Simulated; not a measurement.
# Re3B: properties at the relaxed cell

The task, for Re3B: relax it again with other functionals.

Method: DFT PBE, scalar-relativistic, plane waves, PAW.

3 further runs of the same task are left out: 1 that didn't finish, 2 set aside as unsound or not needed.

**What is known from experiment.**

**Q: Which phase and samples are meant?**
A: The centrosymmetric orthorhombic phase, Cmcm, as arc-melted polycrystals. One set was made with 5% excess boron [1]; the other was annealed at 800 °C [2].

**Q: Where does superconductivity set in?**
A: Magnetic susceptibility gives an onset at 5.19 K in a field of 10 G [1] and a Tc of 5.1 K at 1 mT, the same field [2]. The resistive transition lies at 4.8 K in zero field [1].

**Q: How large is the electronic specific heat?**
A: The normal-state coefficient per mole of Re₃B is 9.86 ± 0.27 mJ/(mol K²) [1] or 9.6 ± 0.1 mJ/(mol K²) [2], in agreement within the uncertainties. Both contain the electron–phonon mass enhancement, so a bare band density of states should give a clearly smaller coefficient.

**Q: What is the Debye temperature?**
A: Here the specific-heat results disagree: 274 K [1] against 390 ± 3 K [2]. The lower value comes from the cubic term of a fit with the T⁵ term fixed at zero [1], a constraint that may account for part of the gap.

**Q: How strong is the electron–phonon coupling?**
A: The McMillan formula with μ* = 0.13 gives λ = 0.64, described as moderate coupling [1]. This is derived from Tc and the Debye temperature; the higher Debye temperature would lower it slightly.

Sources

[1] "Fully gapped superconductivity in centrosymmetric and non-centrosymmetric Re-B compounds probed with $\mu$SR" (2020, arXiv:2011.13463)
[2] "Nodeless superconductivity in the centro- and noncentrosymmetric rhenium-boron superconductors" (2021, arXiv:2105.07661)

The runs below aren't set against these values.

### 1 The starting structure

Symmetry: Cmcm, No. 63, orthorhombic system. Conventional cell: a = 2.904 Å, b = 9.396 Å, c = 7.341 Å, α = 90.00°, β = 90.00°, γ = 90.00°. Re (site symmetry m2m) has 2 B at 2.22 Å as nearest neighbours. Re (site symmetry m) is surrounded by 2 B at 2.25 Å. B (site symmetry m2m) has 6 Re at 2.22 to 2.25 Å as nearest neighbours.

As a file:

```
CELL_PARAMETERS angstrom
1.45201 -4.69820 0.00000
1.45201 4.69820 0.00000
0.00000 0.00000 7.34120
ATOMIC_POSITIONS crystal
Re 0.57631 0.42369 0.25000
Re 0.42369 0.57631 0.75000
Re 0.86701 0.13299 0.06563
Re 0.13299 0.86701 0.56563
Re 0.13299 0.86701 0.93437
Re 0.86701 0.13299 0.43437
B 0.25492 0.74508 0.25000
B 0.74508 0.25492 0.75000
```

This cell was relaxed beforehand with the same method: volume 12.52 Å³/atom, gap on the mesh none (metal).

### 2 Relaxing with LDA

input.yaml

```yaml
crystal:
  lattice:
    - [1.4520086291, -4.6981988189, 0.0]
    - [1.4520086291, 4.6981988189, 0.0]
    - [0.0, 0.0, 7.3412020755]
  atoms:
    - { symbol: Re, position: [0.5763099916, 0.4236900084, 0.25] }
    - { symbol: Re, position: [0.4236900084, 0.5763099916, 0.75] }
    - { symbol: Re, position: [0.8670111004, 0.1329888996, 0.0656292114] }
    - { symbol: Re, position: [0.1329888996, 0.8670111004, 0.5656292114] }
    - { symbol: Re, position: [0.1329888996, 0.8670111004, 0.9343707886] }
    - { symbol: Re, position: [0.8670111004, 0.1329888996, 0.4343707886] }
    - { symbol: B, position: [0.2549186625, 0.7450813375, 0.25] }
    - { symbol: B, position: [0.7450813375, 0.2549186625, 0.75] }
basis:
  ecutwfc: 420
kpoints:
  mp_grid: { grid: [12, 12, 6] }
hamiltonian:
  xc: lda
scf:
  occupations: { method: gaussian, width: 0.1 }
output:
  forces: true
  stress: true
  eigenvalues: true
relax:
  adjacent_minimum: "off"
  f_tol: 0.005
  max_steps: 50
  cell: { stress_tol: 0.05 }
```

The run is started by

```bash
dft run input.yaml --threads 2 --pin off --max-ram 5120MiB --backend cpu --events-out ev --progress --plain --runs-dir out
```

Log:

```text
Warning: RAYON_NUM_THREADS=2 ignored (pool sized by the plan → 2); use --threads N
Engine: dft, aarch64-unknown-linux-gnu
Pseudopotentials: kind: paw
Pseudopotential: Re, paw, valence charge 15, recommended cutoff 420 eV (normal), Re.paw
Pseudopotential: B, paw, valence charge 3, recommended cutoff 420 eV (normal), B.paw
Functional definition: SPW92
  exchange = slater_x
  correlation = pw_c
Crystal: 8 atoms, lattice volume = 100.161 Å³
Basis set: ecut = 420 eV, 1959 PW (Γ)
Bands: 58, of which v1, the nominal top of the filled ones, is band 48 counted from 1 (47 counted from 0)
Symmetry: 8 space group operations
Space group: Cmcm (ITA 63), of the structure as read, at distance tolerance 4.6e-5 Å
k-points: 172 of 864
Non-local potential: Re, projectors of the file, l = 0: 3, l = 1: 2, l = 2: 2, l = 3: 1
Non-local potential: B, projectors of the file, l = 0: 2, l = 1: 2, l = 2: 1
PAW form: soft (Blöchl's): semilocal exchange-correlation on the pseudo side does not see the compensation charge
PAW frozen core: Re, regenerated for the run's functional, and the local potential with it (the file was generated under x = pbe(κ = 0.804, μ = 0.2195149727645171), c = pbe(β = 0.06672455060314922))
PAW frozen core: B, regenerated for the run's functional, and the local potential with it (the file was generated under x = pbe(κ = 0.804, μ = 0.2195149727645171), c = pbe(β = 0.06672455060314922))
PAW one-centre angular grid: Re, 590 points (default); XC on 64 Gauss nodes
PAW one-centre angular grid: B, 110 points (default); XC on 64 Gauss nodes
Initial density: superposition of atomic densities (neutral atoms: chi_scale 0, normalization atom), corrected by the library's trained network
Initial wavefunctions: pseudopotential atomic-orbital guess
Functional: x = slater, c = lda
SCF iter   1: F=—  HF=-63947.047093 eV  |F-HF|=—  |Δ(HF+E_count)|=         —  Δρ=9.77e-3  dr2=6.81e-2  ethr=1.77e-3  ⟨swp⟩=5.3  Hψ=33819  notcnv=0
preconditioner: auto → Kerker (q_TF=auto, 2.709 Å⁻¹)  [metal: Δε(μ)=0.014 eV  Ē_g=6.084 eV  σ=0.100 eV  W_gap=0.08  n_scr=30 (ndim 8)  ℏωp=25.7 eV  f_vac=0.000  D(μ)=3.96/eV (n_scr^D=30)]
SCF iter   2: F=—  HF=-63947.040153 eV  |F-HF|=—  |Δ(HF+E_count)|=   6.94e-3  Δρ=5.59e-3  dr2=2.24e-2  ethr=7.10e-5  ⟨swp⟩=1.0  Hψ=11529  notcnv=0
SCF iter   3: F=—  HF=-63947.036380 eV  |F-HF|=—  |Δ(HF+E_count)|=   3.77e-3  Δρ=5.15e-4  dr2=2.63e-4  ethr=2.33e-5  ⟨swp⟩=2.0  Hψ=13579  notcnv=0
SCF iter   4: F=—  HF=-63947.036320 eV  |F-HF|=—  |Δ(HF+E_count)|=   5.99e-5  Δρ=7.44e-5  dr2=2.80e-6  ethr=2.74e-7  ⟨swp⟩=2.0  Hψ=13622  notcnv=0
SCF iter   5: F=—  HF=-63947.036323 eV  |F-HF|=—  |Δ(HF+E_count)|=   3.47e-6  Δρ=1.59e-5  dr2=3.13e-7  ethr=2.92e-9  ⟨swp⟩=2.5  Hψ=15249  notcnv=0
SCF iter   6: F=-63947.036323 eV  HF=-63947.036323 eV  |F-HF|=3.58e-9  |Δ(HF+E_count)|=   7.13e-8  Δρ=2.52e-6  dr2=6.78e-9  ethr=1.04e-10  ⟨swp⟩=8.2  Hψ=36926  notcnv=0
SCF 1 converged in 6 iterations: F = -63947.036323 eV  dr2 = 6.78e-9
relax step   1: F+E_penalty+E_count = -63947.03632317 eV  Δ(F+E_penalty+E_count) = +0.000e0 eV  max|allowed force component| = 5.614e-2 eV/Å  Δτ_max = 0.0000 Å  P = -14.933 GPa  Ω = 100.161 Å³  (6 SCF iters, dr2 threshold 1.00e-7 eV, accepted)
Crystal: 8 atoms, lattice volume = 89.128 Å³
Basis set: ecut = 420 eV, 1741 PW (Γ)
Initial density: handed on by an earlier stage of this run
Initial wavefunctions: those handed on with the density
iter 1 solved again at ethr=7.95e-5 eV; its pass at ethr=3.10e-3 eV (dr2=7.63e-2 eV) is discarded
SCF iter   1: F=—  HF=-63946.382027 eV  |F-HF|=—  |Δ(HF+E_count)|=         —  Δρ=1.04e-2  dr2=7.67e-2  ethr=7.95e-5  ⟨swp⟩=1.7  Hψ=49028  notcnv=0
preconditioner: auto → Kerker (q_TF=auto, 2.762 Å⁻¹)  [metal: Δε(μ)=0.005 eV  Ē_g=6.982 eV  σ=0.100 eV  W_gap=0.03  n_scr=28 (ndim 8)  ℏωp=27.3 eV  f_vac=0.000  D(μ)=4.53/eV (n_scr^D=46)]
SCF iter   2: F=—  HF=-63946.368396 eV  |F-HF|=—  |Δ(HF+E_count)|=   1.36e-2  Δρ=5.80e-3  dr2=2.41e-2  ethr=7.95e-5  ⟨swp⟩=1.9  Hψ=10913  notcnv=0
SCF iter   3: F=—  HF=-63946.361941 eV  |F-HF|=—  |Δ(HF+E_count)|=   6.45e-3  Δρ=6.66e-4  dr2=6.53e-4  ethr=2.52e-5  ⟨swp⟩=2.0  Hψ=14107  notcnv=0
SCF iter   4: F=—  HF=-63946.361751 eV  |F-HF|=—  |Δ(HF+E_count)|=   1.90e-4  Δρ=1.25e-4  dr2=1.39e-5  ethr=6.80e-7  ⟨swp⟩=2.0  Hψ=14137  notcnv=0
iter 5 did not close the SCF: its close was put off for the readings that it lacked (scf_convergence_deferred on its scf_iter line)
SCF iter   5: F=-63946.361748 eV  HF=-63946.361748 eV  |F-HF|=4.44e-7  |Δ(HF+E_count)|=   2.70e-6  Δρ=1.99e-5  dr2=6.28e-7  ethr=1.45e-8  ⟨swp⟩=2.0  Hψ=14041  notcnv=0
SCF iter   6: F=-63946.361748 eV  HF=-63946.361748 eV  |F-HF|=1.01e-8  |Δ(HF+E_count)|=   1.23e-7  Δρ=4.58e-6  dr2=1.65e-8  ethr=6.54e-10  ⟨swp⟩=2.6  Hψ=34786  notcnv=0
SCF 2 converged in 6 iterations: F = -63946.361748 eV  dr2 = 1.65e-8
relax step   2: F+E_penalty+E_count = -63946.36174783 eV  Δ(F+E_penalty+E_count) = +6.746e-1 eV  max|allowed force component| = 1.282e0 eV/Å  Δτ_max = 0.0714 Å  P = +37.176 GPa  Ω = 89.128 Å³  energy of the carried Pulay correction = +1.043e-2 eV  (6 SCF iters, dr2 threshold 8.00e-7 eV, rejected (line search))
Crystal: 8 atoms, lattice volume = 96.834 Å³
Basis set: ecut = 420 eV, 1887 PW (Γ)
iter 1 solved again at ethr=4.99e-5 eV; its pass at ethr=3.10e-3 eV (dr2=4.79e-2 eV) is discarded
SCF iter   1: F=—  HF=-63947.235642 eV  |F-HF|=—  |Δ(HF+E_count)|=         —  Δρ=7.86e-3  dr2=4.87e-2  ethr=4.99e-5  ⟨swp⟩=1.8  Hψ=44556  notcnv=0
preconditioner: auto → Kerker (q_TF=auto, 2.724 Å⁻¹)  [metal: Δε(μ)=0.016 eV  Ē_g=6.339 eV  σ=0.100 eV  W_gap=0.09  n_scr=30 (ndim 8)  ℏωp=26.1 eV  f_vac=0.000  D(μ)=3.92/eV (n_scr^D=30)]
SCF iter   2: F=—  HF=-63947.227740 eV  |F-HF|=—  |Δ(HF+E_count)|=   7.90e-3  Δρ=4.48e-3  dr2=1.71e-2  ethr=4.99e-5  ⟨swp⟩=1.0  Hψ=9977  notcnv=0
SCF iter   3: F=—  HF=-63947.223207 eV  |F-HF|=—  |Δ(HF+E_count)|=   4.53e-3  Δρ=5.11e-4  dr2=5.29e-4  ethr=1.78e-5  ⟨swp⟩=2.0  Hψ=14110  notcnv=0
SCF iter   4: F=—  HF=-63947.223069 eV  |F-HF|=—  |Δ(HF+E_count)|=   1.38e-4  Δρ=1.10e-4  dr2=1.04e-5  ethr=5.51e-7  ⟨swp⟩=2.0  Hψ=14128  notcnv=0
SCF iter   5: F=—  HF=-63947.223069 eV  |F-HF|=—  |Δ(HF+E_count)|=   9.93e-8  Δρ=1.86e-5  dr2=5.70e-7  ethr=1.08e-8  ⟨swp⟩=2.0  Hψ=13881  notcnv=0
SCF iter   6: F=—  HF=-63947.223070 eV  |F-HF|=—  |Δ(HF+E_count)|=   1.00e-6  Δρ=3.93e-6  dr2=1.00e-8  ethr=5.93e-10  ⟨swp⟩=2.0  Hψ=14091  notcnv=0
SCF iter   7: F=—  HF=-63947.223070 eV  |F-HF|=—  |Δ(HF+E_count)|=   1.54e-9  Δρ=6.09e-7  dr2=3.46e-10  ethr=1.04e-11  ⟨swp⟩=2.1  Hψ=14969  notcnv=0
SCF iter   8: F=-63947.223070 eV  HF=-63947.223070 eV  |F-HF|=1.46e-11  |Δ(HF+E_count)|=  5.82e-11  Δρ=1.15e-7  dr2=1.34e-11  ethr=1.00e-12  ⟨swp⟩=4.2  Hψ=31864  notcnv=0
the search or the solves at the SCF's close seem to have found levels that the self-consistency loop had missed (the run counts 2). By its estimate they hold under 1e-12 electrons; where the run keeps them, the occupations were computed again with them
SCF 3 converged in 8 iterations: F = -63947.223070 eV  dr2 = 1.34e-11
relax step   3: F+E_penalty+E_count = -63947.22307038 eV  Δ(F+E_penalty+E_count) = -1.867e-1 eV  max|allowed force component| = 7.104e-2 eV/Å  Δτ_max = 0.0091 Å  P = -2.568 GPa  Ω = 96.834 Å³  energy of the carried Pulay correction = +3.021e-3 eV  (8 SCF iters, accepted)
[... 13 lines left out ...]
relax step   4: F+E_penalty+E_count = -63947.22893780 eV  Δ(F+E_penalty+E_count) = -5.867e-3 eV  max|allowed force component| = 4.317e-2 eV/Å  Δτ_max = 0.0012 Å  P = +0.066 GPa  Ω = 96.207 Å³  energy of the carried Pulay correction = +3.602e-3 eV  (6 SCF iters, dr2 threshold 8.00e-7 eV, accepted)
[... 11 lines left out ...]
relax step   5: F+E_penalty+E_count = -63947.22932620 eV  Δ(F+E_penalty+E_count) = -3.884e-4 eV  max|allowed force component| = 8.300e-3 eV/Å  Δτ_max = 0.0033 Å  P = +0.010 GPa  Ω = 96.232 Å³  energy of the carried Pulay correction = +3.578e-3 eV  (6 SCF iters, dr2 threshold 1.26e-7 eV, accepted)
[... 12 lines left out ...]
relax step   6: F+E_penalty+E_count = -63947.22933828 eV  Δ(F+E_penalty+E_count) = -1.208e-5 eV  max|allowed force component| = 1.308e-3 eV/Å  Δτ_max = 0.0006 Å  P = -0.000 GPa  Ω = 96.234 Å³  energy of the carried Pulay correction = +3.577e-3 eV  (6 SCF iters, dr2 threshold 1.89e-8 eV, accepted)
Initial wavefunctions: pseudopotential atomic-orbital guess (no wavefunctions were taken with the density)
iter 1 solved again at ethr=2.67e-8 eV; its pass at ethr=3.10e-3 eV (dr2=2.57e-5 eV) is discarded
SCF iter   1: F=—  HF=-63947.226018 eV  |F-HF|=—  |Δ(HF+E_count)|=         —  Δρ=1.12e-4  dr2=1.47e-6  ethr=2.67e-8  ⟨swp⟩=4.0  Hψ=60479  notcnv=0
SCF iter   2: F=—  HF=-63947.226017 eV  |F-HF|=—  |Δ(HF+E_count)|=   1.40e-6  Δρ=5.90e-5  dr2=3.86e-7  ethr=1.53e-9  ⟨swp⟩=1.2  Hψ=10081  notcnv=0
SCF iter   3: F=—  HF=-63947.226017 eV  |F-HF|=—  |Δ(HF+E_count)|=   6.19e-8  Δρ=2.11e-6  dr2=1.28e-9  ethr=4.02e-10  ⟨swp⟩=3.0  Hψ=18088  notcnv=0
iter 4 did not close the SCF: its close was put off for the readings that it lacked (scf_convergence_deferred on its scf_iter line)
SCF iter   4: F=-63947.226017 eV  HF=-63947.226017 eV  |F-HF|=2.91e-11  |Δ(HF+E_count)|=  1.46e-11  Δρ=3.28e-7  dr2=2.31e-11  ethr=1.33e-12  ⟨swp⟩=2.0  Hψ=16219  notcnv=0
iter 5 did not close the SCF: its close was put off for the readings that it lacked (scf_convergence_deferred on its scf_iter line)
SCF iter   5: F=-63947.226017 eV  HF=-63947.226017 eV  |F-HF|=7.28e-12  |Δ(HF+E_count)|=    0.00e0  Δρ=4.78e-8  dr2=1.44e-12  ethr=1.00e-12  ⟨swp⟩=1.0  Hψ=9976  notcnv=0
iter 6 did not close the SCF: its close was put off for the readings that it lacked (scf_convergence_deferred on its scf_iter line)
SCF iter   6: F=-63947.226017 eV  HF=-63947.226017 eV  |F-HF|=2.91e-11  |Δ(HF+E_count)|=  7.28e-12  Δρ=6.30e-9  dr2=4.95e-14  ethr=1.00e-12  ⟨swp⟩=1.0  Hψ=9976  notcnv=0
iter 7 did not close the SCF: its close was put off for the readings that it lacked (scf_convergence_deferred on its scf_iter line)
SCF iter   7: F=-63947.226017 eV  HF=-63947.226017 eV  |F-HF|=7.28e-12  |Δ(HF+E_count)|=  1.46e-11  Δρ=1.37e-9  dr2=1.82e-15  ethr=1.00e-12  ⟨swp⟩=1.0  Hψ=9976  notcnv=0
SCF iter   8: F=-63947.226017 eV  HF=-63947.226017 eV  |F-HF|=5.09e-11  |Δ(HF+E_count)|=  7.28e-12  Δρ=2.90e-10  dr2=1.20e-16  ethr=1.00e-12  ⟨swp⟩=1.0  Hψ=20640  notcnv=0
SCF 7 converged in 8 iterations: F = -63947.226017 eV  dr2 = 1.20e-16
relax step   7: F+E_penalty+E_count = -63947.22601716 eV  Δ(F+E_penalty+E_count) = +3.321e-3 eV  max|allowed force component| = 1.385e-3 eV/Å  Δτ_max = 0.0000 Å  P = -0.020 GPa  Ω = 96.234 Å³  stress off target by 4.10e-2 GPa  SCF on the basis re-selected at this cell (its energy is not comparable with the rows above)  (8 SCF iters)
basis re-selected at this cell: Δ(F+E_penalty+E_count) = +3.321e-3 eV, ΔP = -0.020 GPa vs the last step (what re-selecting the basis moved, of the pressure what is left beyond the Pulay correction that the steps carried, after the strain that the cell walked since its last selection, with what the two solves' SCF thresholds leave and, on support functions, any second-order correction that the steps lacked; it is no measure of the basis error at this ecutwfc). This SCF's stress stands 4.10e-2 GPa from its target on what of the cell is left free (relax.cell.stress_tol is 5.00e-2 GPa) and its largest allowed force component is 1.38e-3 eV/Å (relax.f_tol is 5.00e-3 eV/Å): within both
SCF converged after 8 iterations
Free energy (F): -63947.226017 eV
Harris-Foulkes:  -63947.226017 eV  (|F-HF|=5.09e-11)
Internal energy: -63947.206858 eV  (E = F + TS)
E sigma→0 (E₀):  -63947.216438 eV
Entropy (-TS):   -0.019159 eV (-2.395 meV/atom)
Fermi energy:    23.883812 eV
--- Per-component energies (eV) ---
  E_band       = -395.465446
  E_kinetic    = 3366.468437
  E_local      = -4692.180368  (includes V_loc(G=0)·N_el)
  E_nonlocal   = 346.292771
  E_hartree    = 1697.877389
  E_xc         = -2477.543045
  E_vxc        = -1914.965224  (∫ρ·V_xc dr)
  E_paw        = -50556.172259  (= ΣΔE_a)
  E_vpaw       = -896.835381  (= ΣTr[D̂ρ^β])
  E_aug_tail   = -0.000460  (compensation charges beyond the density's cutoff)
  E_ewald      = -11633.955448
  E_core_change = 2.006125  (= ΣΔE_core)
  E_smearing   = -0.019159  (= −TS)
  E_closure    = 0.000000  (closes the sum)
  Σ components = -63947.226017   (vs F -63947.226017, Δ=0.00e0)
--- Forces (eV/Å), atoms counted from 1 ---
  atom   1  Re     0.00000000    -0.00111885    -0.00000000
  atom   2  Re    -0.00000000     0.00111885     0.00000000
  atom   3  Re    -0.00000000     0.00076997    -0.00138494
  atom   4  Re     0.00000000    -0.00076997    -0.00138494
  atom   5  Re     0.00000000    -0.00076997     0.00138494
  atom   6  Re    -0.00000000     0.00076997     0.00138494
  atom   7  B      0.00000000     0.00029129    -0.00000000
  atom   8  B     -0.00000000    -0.00029129     0.00000000
  max |Σ_I F_I| component: 8.67e-19 eV/Å
--- Stress (GPa, compression-positive) ---
       -0.041029       0.000000      -0.000000
        0.000000      -0.002487      -0.000000
       -0.000000      -0.000000      -0.017762
  P = ⅓ Tr σ = -0.0204 GPa (-0.204 kbar)
--- Band table (eV; the first three rows and the last of 172) ---
  k-point 0: bands = ["-56.4022", "-56.3294", "-56.3218", "-56.2885", "-56.2773", "-56.2598", "-18.8531", "-18.6885", "-18.5732", "-18.5202", "-18.4962", "-18.4217", "-18.2832", "-18.1935", "-18.0779", "-18.0518", "-18.0319", "-17.9912", "-17.9168", "-17.8633", "-17.8448", "-17.8385", "-17.7630", "-17.6893", "11.6467", "13.7958", "15.8024", "15.9347", "17.3566", "18.2477", "18.4254", "18.6080", "18.7030", "19.5928", "19.8946", "20.0634", "20.1933", "20.9150", "20.9787", "20.9884", "21.3926", "21.4985", "21.7025", "21.8373", "22.2724", "22.2734", "23.0094", "23.1310", "23.8409", "23.9253", "24.2024", "24.2722", "25.3115", "25.4218", "25.7184", "26.0152", "26.3974", "26.6751"]
  k-point 1: bands = ["-56.3993", "-56.3437", "-56.3104", "-56.2857", "-56.2794", "-56.2607", "-18.8414", "-18.7118", "-18.6453", "-18.5675", "-18.4015", "-18.3949", "-18.2109", "-18.1872", "-18.0863", "-18.0716", "-18.0338", "-17.9952", "-17.9063", "-17.8904", "-17.8410", "-17.8364", "-17.7625", "-17.7143", "11.7521", "13.5727", "15.8482", "16.1542", "17.3455", "17.7702", "18.4134", "18.5535", "18.9980", "19.5743", "19.9073", "20.1754", "20.2868", "20.7105", "20.8152", "21.0134", "21.5471", "21.7026", "21.7472", "21.7512", "22.3411", "22.3667", "22.8271", "22.9787", "23.7802", "24.0933", "24.2295", "24.3561", "25.4072", "25.5317", "25.7956", "26.1476", "26.3635", "26.5166"]
  k-point 2: bands = ["-56.3909", "-56.3615", "-56.2998", "-56.2846", "-56.2783", "-56.2639", "-18.8088", "-18.7487", "-18.7091", "-18.6516", "-18.3242", "-18.2823", "-18.1691", "-18.1112", "-18.1106", "-18.0878", "-18.0300", "-18.0057", "-17.9538", "-17.8846", "-17.8493", "-17.8355", "-17.7704", "-17.7665", "12.0561", "13.0704", "16.1069", "16.5553", "17.1101", "17.2768", "18.3555", "18.3688", "19.2886", "19.4877", "19.9650", "20.3578", "20.4502", "20.4840", "20.7522", "21.0567", "21.6370", "21.7208", "21.8496", "21.9394", "22.3423", "22.3963", "22.5574", "22.8952", "23.7586", "24.1453", "24.3813", "24.5532", "25.6454", "25.7613", "25.9737", "26.1650", "26.1884", "26.4167"]
  k-point 171: bands = ["-56.3521", "-56.3521", "-56.3154", "-56.3154", "-56.2722", "-56.2722", "-18.8441", "-18.8441", "-18.4596", "-18.4596", "-18.3335", "-18.3335", "-18.1998", "-18.1998", "-18.0913", "-18.0913", "-17.9446", "-17.9446", "-17.9363", "-17.9363", "-17.8874", "-17.8874", "-17.8583", "-17.8583", "13.5494", "13.5494", "15.5091", "15.5091", "16.2361", "16.2361", "18.1573", "18.1573", "19.2775", "19.2775", "20.2503", "20.2503", "20.4434", "20.4434", "21.1234", "21.1234", "21.5081", "21.5081", "21.6979", "21.6979", "23.1886", "23.1886", "23.2183", "23.2183", "24.0917", "24.0917", "24.4865", "24.4865", "25.2800", "25.2800", "25.9935", "25.9935", "26.5797", "26.5797"]
--- Relaxed structure (6 steps of the walk, 5 accepted, 1 SCFs on fresh bases) ---
  F+E_penalty+E_count = -63947.22601716 eV   max|allowed force component| = 1.385e-3 eV/Å   (the final SCF, on the basis selected at the relaxed cell)
  cell:  # Å, volume = 96.2338 Å³
    - [1.432654637859938, -4.640374460915539, 6.885463065681933e-18]
    - [1.432654637859938, 4.640374460915539, -6.885463065681933e-18]
    - [1.7125014062063786e-33, -1.0758926494387402e-17, 7.237740324495034]
  atoms:
    - { symbol: Re, position: [0.5756433959891648, 0.42435660401083525, 0.25] }
    - { symbol: Re, position: [0.42435660401083525, 0.5756433959891648, 0.7499999999999999] }
    - { symbol: Re, position: [0.8669668337731041, 0.13303316622689565, 0.06512665255282868] }
    - { symbol: Re, position: [0.13303316622689565, 0.8669668337731041, 0.5651266525528286] }
    - { symbol: Re, position: [0.13303316622689565, 0.8669668337731041, 0.9348733474471713] }
    - { symbol: Re, position: [0.8669668337731041, 0.13303316622689565, 0.4348733474471713] }
    - { symbol: B, position: [0.25451736669048863, 0.7454826333095114, 0.25] }
    - { symbol: B, position: [0.7454826333095114, 0.25451736669048863, 0.7499999999999999] }
```

It took 3.1 min on 2 threads of Arm Neoverse V2, shared host; peak memory 0.9 GiB.

The steps of the relaxation:

| step | E - E(step 1) (eV/cell) | largest force component (eV/Å) | pressure (GPa) | volume (Å³) |
| --- | --- | --- | --- | --- |
| 1 | 0.0000 | 0.0561 | -14.93 | 100.16 |
| 2 | 0.6746 | 1.2823 | 37.18 | 89.13 |
| 3 | -0.1867 | 0.0710 | -2.57 | 96.83 |
| 4 | -0.1926 | 0.0432 | 0.07 | 96.21 |
| 5 | -0.1930 | 0.0083 | 0.01 | 96.23 |
| 6 | -0.1930 | 0.0013 | 0.00 | 96.23 |
| 7 | -0.1897 | 0.0014 | -0.02 | 96.23 |

Step 1 is the start. Step 7 repeats the geometry before it on a plane-wave basis chosen anew for that cell, so its energy need not be comparable with the rows above. Step 2 was tried and not accepted.

Lengths and angles in the start's conventional setting:

|  | before | after | change |
| --- | --- | --- | --- |
| a (Å) | 2.904 | 2.865 | -1.3 % |
| b (Å) | 9.396 | 9.281 | -1.2 % |
| c (Å) | 7.341 | 7.238 | -1.4 % |
| volume (Å³/atom) | 12.52 | 12.03 | -3.9 % |
| shortest distance (Å) | 2.219 | 2.193 | -1.2 % |
| space group (0.01 Å) | Cmcm | Cmcm | same |

The run keeps the 8 symmetry operations of the start, so it could not have lowered the symmetry.

(Continued in part 2 of 2.)
